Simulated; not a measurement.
# Mn2Co2C: a trial structure relaxed, part 3 of 3

Where does Mn2Co2C go from the start given, structure listed in a database for this formula (P4/mmm, No. 123)?

DFT r2SCAN, scalar-relativistic, plane waves, PAW.

## Step 4: Relaxing cell and atoms

Contents of input.yaml:

```yaml
crystal:
  lattice:
    - [3.8906361276, 0.0, 0.0]
    - [0.0, 3.8906361276, 0.0]
    - [0.0, 0.0, 3.7704159977]
  atoms:
    - { symbol: Mn, position: [0.0, 0.0, 0.0], spin: 3.66 }
    - { symbol: Mn, position: [0.5, 0.5, 0.0], spin: 3.66 }
    - { symbol: Co, position: [0.5, 0.0, 0.5], spin: 1.69 }
    - { symbol: Co, position: [0.0, 0.5, 0.5], spin: 1.69 }
    - { symbol: C, position: [0.5, 0.5, 0.5] }
basis:
  ecutwfc: 500
kpoints:
  mp_grid: { grid: [10, 10, 10] }
hamiltonian:
  xc: r2scan
scf:
  occupations: { method: gaussian, width: 0.1 }
output:
  forces: true
  stress: true
  eigenvalues: true
  populations: true
magnetization:
  spin_polarized: true
relax:
  adjacent_minimum: "off"
  f_tol: 0.01
  max_steps: 80
  cell: { stress_tol: 0.05 }
```

Started as:

```
$ dft run input.yaml --threads 1 --pin off --max-ram 2560MiB --backend cpu --events-out ev --progress --plain --runs-dir out
```

Log:

```text
Warning: RAYON_NUM_THREADS=1 ignored (pool sized by the plan → 1); use --threads N
Engine: dft, aarch64-unknown-linux-gnu
Pseudopotentials: kind: paw
Pseudopotential: Mn, paw, valence charge 15, recommended cutoff 500 eV (meta_gga), Mn.paw
Pseudopotential: Co, paw, valence charge 17, recommended cutoff 500 eV (meta_gga), Co.paw
Pseudopotential: C, paw, valence charge 4, recommended cutoff 500 eV (meta_gga), C.paw
Functional definition: r2SCAN
  parameter k0 = 0.174
  parameter k1 = 0.065
  parameter a1 = 4.9479
  exchange = r2scan_x(k0 = k0, k1 = k1, a1 = a1)
  correlation = r2scan_c
Crystal: 5 atoms, lattice volume = 57.073 Å³
Basis set: ecut = 500 eV, 1421 PW (Γ), exchange–correlation on 120×120×120 points (64 copies of the dense FFT grid, shifted against one another)
Bands: 48, of which v1, the nominal top of the filled ones, is band 34 counted from 1 (33 counted from 0)
Symmetry: 16 space group operations
Space group: P4/mmm (ITA 123), of the structure as read, at distance tolerance 3.9e-5 Å
Magnetic group: BNS 123.339 (UNI 999), of the structure as read, at distance tolerance 3.9e-5 Å
k-points: 126 of 1000
Non-local potential: Mn, projectors of the file, l = 0: 3, l = 1: 2, l = 2: 3, l = 3: 1
Non-local potential: Co, projectors of the file, l = 0: 3, l = 1: 2, l = 2: 3, l = 3: 1
Non-local potential: C, projectors of the file, l = 0: 2, l = 1: 2, l = 2: 1
PAW form: soft (Blöchl's): semilocal exchange-correlation on the pseudo side does not see the compensation charge
PAW frozen core: Mn, regenerated for the run's functional (the file was generated under x = pbe(κ = 0.804, μ = 0.2195149727645171), c = pbe(β = 0.06672455060314922))
PAW frozen core: Co, regenerated for the run's functional (the file was generated under x = pbe(κ = 0.804, μ = 0.2195149727645171), c = pbe(β = 0.06672455060314922))
PAW frozen core: C, regenerated for the run's functional (the file was generated under x = pbe(κ = 0.804, μ = 0.2195149727645171), c = pbe(β = 0.06672455060314922))
PAW one-centre angular grid: Mn, 590 points (default); XC on 160 Gauss nodes
PAW one-centre angular grid: Co, 590 points (default); XC on 160 Gauss nodes
PAW one-centre angular grid: C, 302 points (default); XC on 239 of its mesh's 2573 points in the sphere
Initial density: superposition of atomic densities (chi_scale 0.1, normalization cell, long waves kept (reshape's long-wave potential 0.01 eV rms))
Starting moments: Σ|m| = 10.7 μB on 4 of 5 sites
Initial wavefunctions: pseudopotential atomic-orbital guess
Functional: x = r2scan, c = r2scan; τ floored in thin density (d = 2e-4 eV/Å³)
SCF iter   1: F=—  HF=-18319.781753 eV  |F-HF|=—  |Δ(HF+E_count)|=         —  Δρ=6.45e-2 (↑5.10e-2 ↓6.45e-2)  dr2=3.83e0  dr2_τ=1.41e-1  dr2_m=9.22e-1  M=10.397 μB ∫|m|=10.693 μB  β_m=1.00  ethr=3.10e-3  ⟨swp⟩=5.9  Hψ=42594  notcnv=0  defer=109
Mixer restart at iter 1: flushing history
preconditioner: auto → Kerker (q_TF=auto, 2.809 Å⁻¹)  [metal: Δε(μ)=0.004 eV  Ē_g=8.841 eV  σ=0.100 eV  W_gap=0.02  n_scr=18 (ndim 8)  ℏωp=29.5 eV  f_vac=0.000  D(μ)=5.52/eV (n_scr^D=80)]
spin=Collinear: Kerker preconditioning applied to the charge; magnetization (m = ρ↑ − ρ↓) channel mixes plain (no charge-response kernel on spin).
SCF iter   2: F=—  HF=-18319.771230 eV  |F-HF|=—  |Δ(HF+E_count)|=   1.05e-2  Δρ=2.19e-2 (↑2.01e-2 ↓2.19e-2)  dr2=9.85e-1  dr2_τ=1.33e-2  dr2_m=3.79e-2  M=10.307 μB ∫|m|=10.871 μB  β_m=1.00  ethr=3.10e-3  ⟨swp⟩=2.3  Hψ=22520  notcnv=0  defer=952  κ⁻¹=1.0e0(r=1)
SCF iter   3: F=—  HF=-18320.798175 eV  |F-HF|=—  |Δ(HF+E_count)|=    1.03e0  Δρ=1.65e-2 (↑1.29e-2 ↓1.65e-2)  dr2=3.63e-1  dr2_τ=5.86e-3  dr2_m=8.73e-3  M=10.222 μB ∫|m|=10.920 μB  β_m=1.00  ethr=1.45e-3  ⟨swp⟩=2.0  Hψ=15661  notcnv=0  defer=959  κ⁻¹=6.9e-2(r=2)
SCF iter   4: F=—  HF=-18321.771515 eV  |F-HF|=—  |Δ(HF+E_count)|=   9.73e-1  Δρ=1.30e-2 (↑9.93e-3 ↓1.30e-2)  dr2=2.12e-1  dr2_τ=2.18e-3  dr2_m=4.08e-3  M=10.174 μB ∫|m|=10.898 μB  β_m=1.00  ethr=5.34e-4  ⟨swp⟩=2.3  Hψ=19183  notcnv=0  defer=968  κ⁻¹=7.0e-3(r=3)
SCF iter   5: F=—  HF=-18322.488385 eV  |F-HF|=—  |Δ(HF+E_count)|=         —  Δρ=8.63e-3 (↑6.29e-3 ↓8.63e-3)  dr2=9.20e-2  dr2_τ=4.82e-4  dr2_m=7.69e-3  M=10.083 μB ∫|m|=10.805 μB  β_m=1.00  ethr=3.12e-4  ⟨swp⟩=2.6  Hψ=23736  notcnv=0  defer=979
Mixer restart at iter 5: flushing history
SCF iter   6: F=—  HF=-18322.504286 eV  |F-HF|=—  |Δ(HF+E_count)|=   1.59e-2  Δρ=5.97e-3 (↑5.09e-3 ↓5.97e-3)  dr2=6.88e-2  dr2_τ=2.91e-4  dr2_m=3.27e-4  M=10.089 μB ∫|m|=10.811 μB  β_m=1.00  ethr=1.35e-4  ⟨swp⟩=1.2  Hψ=13414  notcnv=0  defer=977  κ⁻¹=1.0e0(r=1)
SCF iter   7: F=—  HF=-18322.532948 eV  |F-HF|=—  |Δ(HF+E_count)|=   2.87e-2  Δρ=3.82e-3 (↑3.37e-3 ↓3.82e-3)  dr2=2.69e-2  dr2_τ=1.49e-4  dr2_m=3.07e-4  M=10.118 μB ∫|m|=10.829 μB  β_m=1.00  ethr=1.01e-4  ⟨swp⟩=1.8  Hψ=13818  notcnv=0  defer=994  κ⁻¹=2.0e-1(r=2)
SCF iter   8: F=—  HF=-18322.542297 eV  |F-HF|=—  |Δ(HF+E_count)|=   9.35e-3  Δρ=2.35e-3 (↑2.05e-3 ↓2.35e-3)  dr2=6.58e-3  dr2_τ=1.14e-4  dr2_m=2.23e-4  M=10.133 μB ∫|m|=10.837 μB  β_m=1.00  ethr=3.96e-5  ⟨swp⟩=2.2  Hψ=19017  notcnv=0  defer=990  κ⁻¹=1.7e-2(r=3)
SCF iter   9: F=—  HF=-18322.546374 eV  |F-HF|=—  |Δ(HF+E_count)|=   4.08e-3  Δρ=1.90e-3 (↑9.34e-4 ↓1.90e-3)  dr2=2.43e-3  dr2_τ=4.02e-5  dr2_m=2.98e-4  M=10.130 μB ∫|m|=10.841 μB  β_m=1.00  ethr=9.68e-6  ⟨swp⟩=2.4  Hψ=19352  notcnv=0  defer=990  κ⁻¹=8.2e-3(r=4)
SCF iter  10: F=—  HF=-18322.547356 eV  |F-HF|=—  |Δ(HF+E_count)|=   9.82e-4  Δρ=9.99e-4 (↑6.76e-4 ↓9.99e-4)  dr2=7.44e-4  dr2_τ=1.16e-5  dr2_m=5.55e-5  M=10.132 μB ∫|m|=10.848 μB  β_m=1.00  ethr=3.58e-6  ⟨swp⟩=2.2  Hψ=19382  notcnv=0  defer=990  κ⁻¹=7.0e-3(r=5)
SCF iter  11: F=—  HF=-18322.548333 eV  |F-HF|=—  |Δ(HF+E_count)|=   9.77e-4  Δρ=6.14e-4 (↑4.28e-4 ↓6.14e-4)  dr2=1.93e-4  dr2_τ=5.66e-6  dr2_m=3.72e-5  M=10.133 μB ∫|m|=10.851 μB  β_m=1.00  ethr=1.09e-6  ⟨swp⟩=2.0  Hψ=20321  notcnv=0  defer=990  κ⁻¹=7.9e-4(r=6)
SCF iter  12: F=—  HF=-18322.548670 eV  |F-HF|=—  |Δ(HF+E_count)|=   3.37e-4  Δρ=2.66e-4 (↑2.66e-4 ↓2.04e-4)  dr2=4.58e-5  dr2_τ=1.23e-6  dr2_m=1.25e-5  M=10.131 μB ∫|m|=10.848 μB  β_m=1.00  ethr=2.84e-7  ⟨swp⟩=2.0  Hψ=20912  notcnv=0  defer=990  κ⁻¹=1.5e-4(r=7)
SCF iter  13: F=—  HF=-18322.548692 eV  |F-HF|=—  |Δ(HF+E_count)|=   2.26e-5  Δρ=1.12e-4 (↑1.12e-4 ↓9.00e-5)  dr2=1.20e-5  dr2_τ=1.62e-7  dr2_m=1.27e-6  M=10.131 μB ∫|m|=10.848 μB  β_m=1.00  ethr=6.74e-8  ⟨swp⟩=2.0  Hψ=20704  notcnv=0  defer=990  κ⁻¹=6.8e-5(r=8)
SCF iter  14: F=—  HF=-18322.548708 eV  |F-HF|=—  |Δ(HF+E_count)|=   1.53e-5  Δρ=8.10e-5 (↑8.10e-5 ↓6.42e-5)  dr2=5.70e-6  dr2_τ=7.89e-8  dr2_m=5.02e-7  M=10.131 μB ∫|m|=10.848 μB  β_m=1.00  ethr=1.77e-8  ⟨swp⟩=2.3  Hψ=17869  notcnv=0  defer=990  κ⁻¹=2.5e-5(r=8)
SCF iter  15: F=—  HF=-18322.548730 eV  |F-HF|=—  |Δ(HF+E_count)|=   2.28e-5  Δρ=2.59e-5 (↑2.47e-5 ↓2.59e-5)  dr2=6.35e-7  dr2_τ=1.62e-8  dr2_m=2.48e-8  M=10.132 μB ∫|m|=10.848 μB  β_m=1.00  ethr=8.38e-9  ⟨swp⟩=2.0  Hψ=20473  notcnv=0  defer=990  κ⁻¹=6.4e-6(r=8)
SCF iter  16: F=—  HF=-18322.548731 eV  |F-HF|=—  |Δ(HF+E_count)|=   1.89e-7  Δρ=1.76e-5 (↑1.62e-5 ↓1.76e-5)  dr2=2.70e-7  dr2_τ=5.83e-9  dr2_m=3.26e-9  M=10.132 μB ∫|m|=10.848 μB  β_m=1.00  ethr=9.33e-10  ⟨swp⟩=2.1  Hψ=16196  notcnv=0  defer=990  κ⁻¹=1.6e-5(r=8)
SCF iter  17: F=—  HF=-18322.548731 eV  |F-HF|=—  |Δ(HF+E_count)|=   7.59e-7  Δρ=8.17e-6 (↑8.17e-6 ↓7.81e-6)  dr2=7.86e-8  dr2_τ=1.18e-9  dr2_m=1.43e-9  M=10.132 μB ∫|m|=10.848 μB  β_m=1.00  ethr=3.97e-10  ⟨swp⟩=2.0  Hψ=20036  notcnv=0  defer=990  κ⁻¹=7.7e-6(r=8)
SCF iter  18: F=—  HF=-18322.548731 eV  |F-HF|=—  |Δ(HF+E_count)|=   8.46e-8  Δρ=4.64e-6 (↑4.64e-6 ↓4.34e-6)  dr2=3.52e-8  dr2_τ=2.85e-10  dr2_m=2.07e-10  M=10.132 μB ∫|m|=10.848 μB  β_m=1.00  ethr=1.16e-10  ⟨swp⟩=2.0  Hψ=20421  notcnv=0  defer=990  κ⁻¹=3.9e-6(r=8)
SCF iter  19: F=-18322.548731 eV  HF=-18322.548731 eV  |F-HF|=2.63e-8  |Δ(HF+E_count)|=   3.33e-8  Δρ=6.51e-6 (↑3.73e-6 ↓6.51e-6)  dr2=5.24e-8  dr2_τ=3.74e-10  dr2_m=1.45e-9  M=10.132 μB ∫|m|=10.848 μB  ethr=5.18e-11  ⟨swp⟩=8.8  Hψ=46655  notcnv=0
SCF 1 converged in 19 iterations: F = -18322.548731 eV  dr2 = 5.24e-8
relax step   1: F+E_penalty+E_count = -18322.54873143 eV  Δ(F+E_penalty+E_count) = +0.000e0 eV  max|allowed force component| = 8.109e-29 eV/Å  Δτ_max = 0.0000 Å  P = +0.198 GPa  Ω = 57.073 Å³  (19 SCF iters, dr2 threshold 1.00e-7 eV, accepted)
[... 17 lines left out ...]
relax step   2: F+E_penalty+E_count = -18322.54893707 eV  Δ(F+E_penalty+E_count) = -2.056e-4 eV  max|allowed force component| = 8.236e-29 eV/Å  Δτ_max = 0.0000 Å  P = +0.072 GPa  Ω = 57.115 Å³  energy of the carried Pulay correction = -3.817e-5 eV  (10 SCF iters, dr2 threshold 5.00e-7 eV, accepted)
[... 15 lines left out ...]
relax step   3: F+E_penalty+E_count = -18322.54906000 eV  Δ(F+E_penalty+E_count) = -1.229e-4 eV  max|allowed force component| = 2.474e-28 eV/Å  Δτ_max = 0.0000 Å  P = +0.007 GPa  Ω = 57.139 Å³  energy of the carried Pulay correction = -5.984e-5 eV  (11 SCF iters, dr2 threshold 2.23e-7 eV, accepted)
[... 17 lines left out ...]
relax step   4: F+E_penalty+E_count = -18322.54912112 eV  Δ(F+E_penalty+E_count) = -6.111e-5 eV  max|allowed force component| = 2.613e-28 eV/Å  Δτ_max = 0.0000 Å  P = +0.008 GPa  Ω = 57.139 Å³  stress off target by 8.26e-3 GPa  SCF on the basis re-selected at this cell (its energy is not comparable with the rows above)  (13 SCF iters)
basis re-selected at this cell: Δ(F+E_penalty+E_count) = -6.111e-5 eV, ΔP = +0.001 GPa vs the last step (what re-selecting the basis moved, of the pressure what is left beyond the Pulay correction that the steps carried, after the strain that the cell walked since its last selection, with what the two solves' SCF thresholds leave and, on support functions, any second-order correction that the steps lacked; it is no measure of the basis error at this ecutwfc). This SCF's stress stands 8.26e-3 GPa from its target on what of the cell is left free (relax.cell.stress_tol is 5.00e-2 GPa) and its largest allowed force component is 2.61e-28 eV/Å (relax.f_tol is 1.00e-2 eV/Å): within both
an SCF from ferrimagnetic starting moments (4.04, -3.66, 1.69, 1.69, 0.00 Bohr magnetons, atom by atom) was not made, so that it is not known whether that order lies lower: the deck asks for what bars it, or types moments that do (magnetization.spin_polarized, in the input reference, names some of the keys), or the run goes by scf.lower_state_search: light, the default, which as a rule tries one only behind a close that has lost an order of both signs, or on which an open d or half-filled 4f shell of a PAW file has lost a moment that was set nearer to Hund's than to what is left; or, under a Hubbard U, one that names an f shell that the input leaves bare beside given moments, or a larger moment for a shell of low spin that is given one. standard, with a start from the atoms, tries one behind each close (in a relaxation, ahead of its steps or at their end). To set out from that order, type those moments (crystal.atoms[].spin; where shells were raised to Hund's moment, beside crystal.symmetry.detect: false) under scf.lower_state_search: light. The bands of the close that named these starting moments, or of the one ahead of a search that led to it (under cold or Methfessel-Paxton smearing those of the Gaussian ahead of it) read a cost of +115.47 meV for the turn to them, carried on from a small turn (+115.47 by the pairs of d shells alone)
SCF converged after 13 iterations
Stability not checked: this state was not tested for a lower state beside it, because the mixer in use, unlike msr1, does not test its closes by its own steps (another_mixer; see scf.mixing.algorithm and scf.lower_state_search)
Magnetization: 10.1299 μB (39.0649 up, 28.9351 down)
Absolute magnetization: 10.8501 μB (∫|ρ↑−ρ↓|, with the PAW one-centre terms)
Spin contamination: 0.2717 ħ² per cell (⟨S²⟩ above its minimum at these occupations)
Per-site moments (μB) at R_I (Å): [(3.9777793323086668, 1.1173026547946314), (2.6716685249182293, 0.7762269469278978), (1.5687061621596736, 0.8036398131464902), (1.5687061621596725, 0.8036398131464902), (-0.09957474347986252, 0.7762269469278978)]
Free energy (F): -18322.549121 eV
Harris-Foulkes:  -18322.549121 eV  (|F-HF|=3.64e-12)
Internal energy: -18322.541877 eV  (E = F + TS)
E sigma→0 (E₀):  -18322.545499 eV
Entropy (-TS):   -0.007244 eV (-1.449 meV/atom)
Fermi energy:    15.878649 eV
--- Per-component energies (eV) ---
  E_band       = -1090.168262
  E_kinetic    = 1599.124286
  E_local      = -10069.731955  (includes V_loc(G=0)·N_el)
  E_nonlocal   = 1439.351209
  E_hartree    = 4195.404140
  E_xc         = -579.391815
  E_vxc        = -844.506430  (∫ρ·V_xc dr)
  E_paw        = -5776.194294  (= ΣΔE_a)
  E_vpaw       = -1660.113119  (= ΣTr[D̂ρ^β])
  E_aug_tail   = 0.000075  (compensation charges beyond the density's cutoff)
  E_vtau       = 54.899357  (kinetic-family band-sum trace: ∫τ·v_τ [+ j·A + Jᵃ·Aᵃ] dr)
  E_ewald      = -9129.922252
  E_core_change = -1.181272  (= ΣΔE_core)
  E_smearing   = -0.007244  (= −TS)
  E_closure    = -0.000000  (closes the sum)
  Σ components = -18322.549121   (vs F -18322.549121, Δ=0.00e0)
--- Forces (eV/Å), atoms counted from 1 ---
  atom   1  Mn    -0.00000000     0.00000000     0.00000000
  atom   2  Mn    -0.00000000     0.00000000     0.00000000
  atom   3  Co     0.00000000    -0.00000000     0.00000000
  atom   4  Co    -0.00000000    -0.00000000     0.00000000
  atom   5  C      0.00000000     0.00000000     0.00000000
  max |Σ_I F_I| component: 2.08e-28 eV/Å
--- Stress (GPa, compression-positive) ---
        0.008257       0.000000       0.000000
        0.000000       0.008257       0.000000
        0.000000       0.000000       0.007047
  P = ⅓ Tr σ = 0.0079 GPa (0.079 kbar)
--- Band table (eV; the first three rows and the last of 252) ---
  k-point 0 ↑: bands = ["-84.1311", "-84.1221", "-68.6388", "-68.3817", "-46.0023", "-46.0023", "-45.9835", "-45.9728", "-45.8629", "-45.8629", "-36.1316", "-36.1316", "-36.1292", "-35.9018", "-35.9018", "-35.7916", "1.7372", "9.0607", "10.7830", "10.9322", "10.9706", "11.2583", "11.2583", "12.4601", "12.4601", "12.7169", "12.8525", "12.8525", "13.0434", "13.5161", "13.6299", "13.8154", "13.8641", "14.5231", "14.5687", "14.7018", "14.7018", "14.8403", "14.8502", "14.8502", "19.4361", "21.2780", "21.2780", "21.6729", "22.4491", "23.2466", "27.6740", "27.9125"]
[... 3 lines left out ...]
--- Relaxed structure (3 steps of the walk, 3 accepted, 1 SCFs on fresh bases) ---
  F+E_penalty+E_count = -18322.54912112 eV   max|allowed force component| = 2.613e-28 eV/Å   (the final SCF, on the basis selected at the relaxed cell)
  cell:  # Å, volume = 57.1386 Å³
    - [3.8964354576799534, -4.865464142452621e-35, 0.0]
    - [-4.865464142452621e-35, 3.8964354576799534, 0.0]
    - [0.0, 0.0, 3.7635245911655653]
  atoms:
    - { symbol: Mn, position: [-7.251221521231757e-38, 4.3507329127390547e-38, 0.0] }
    - { symbol: Mn, position: [0.5000000000000001, 0.5000000000000001, 0.0] }
    - { symbol: Co, position: [0.5000000000000001, 4.350732912738815e-38, 0.5] }
    - { symbol: Co, position: [-1.6919516882874239e-37, 0.5000000000000001, 0.5] }
    - { symbol: C, position: [0.5000000000000001, 0.5000000000000001, 0.5] }
--- Löwdin populations: 5 sites ---
  site symbol       q [e]    m [muB]
     0     Mn     14.4818     4.1492
     1     Mn     14.5120     3.2179
     2     Co     16.5383     1.5795
     3     Co     16.5383     1.5795
     4      C      5.0259    -0.1376
  spilling = 0.013290 (of n_electrons = 68.000000)
```

Wall time 9.4 min (1 thread of Arm Neoverse V1, shared host); peak memory 0.95 GiB.

The steps of the relaxation:

```
step  energy from step 1 (eV/cell)  largest force component (eV/Å)  pressure (GPa)  volume (Å³)
   1                        0.0000                          0.0000            0.20        57.07
   2                       -0.0002                          0.0000            0.07        57.11
   3                       -0.0003                          0.0000            0.01        57.14
   4                       -0.0004                          0.0000            0.01        57.14
```

Step 1 is the start. Step 4 repeats the geometry before it on a plane-wave basis chosen anew for that cell, so its energy need not be comparable with the rows above.

|  | before | after | change |
| --- | --- | --- | --- |
| a (Å) | 3.891 | 3.896 | +0.1 % |
| b (Å) | 3.891 | 3.896 | +0.1 % |
| c (Å) | 3.770 | 3.764 | -0.2 % |
| volume (Å³/atom) | 11.41 | 11.43 | +0.1 % |
| shortest distance (Å) | 1.885 | 1.882 | -0.2 % |
| space group (0.01 Å) | P4/mmm | P4/mmm | same |

Forces and stress were held to the start's 16 operations: a distortion of lower symmetry was not tested.

Per atom:

```tsv
atom	moment in the atom's sphere (μB)	Löwdin electrons
Mn1	3.98	14.48
Mn2	2.67	14.51
Co3	1.57	16.54
Co4	1.57	16.54
C5	-0.10	5.03
```

The Löwdin counts miss 0.90 of the 68 electrons, which the atomic orbitals do not span, so they are no charges.

## Step 5: Results

The summary covers parts 1 to 3. Changes of volume or cell count from the first structure of part 1.

Formation energies count from the elements, computed with the same settings in runs not shown here.

| quantity | value |
| --- | --- |
| cell | a = 3.896 Å, b = 3.896 Å, c = 3.764 Å, α = 90.00°, β = 90.00°, γ = 90.00° |
| space group | P4/mmm (No. 123) |
| volume | 11.43 Å³/atom |
| gap on the mesh | none (metal) |
| formation energy from the elements | -0.008 eV/atom |
| largest moment | 3.98 μB |

The space group stayed P4/mmm, and from the first guess the volume went from 10.81 to 11.43 Å³/atom. Its formation energy is near zero. The magnetic state reached may not be the lowest one.
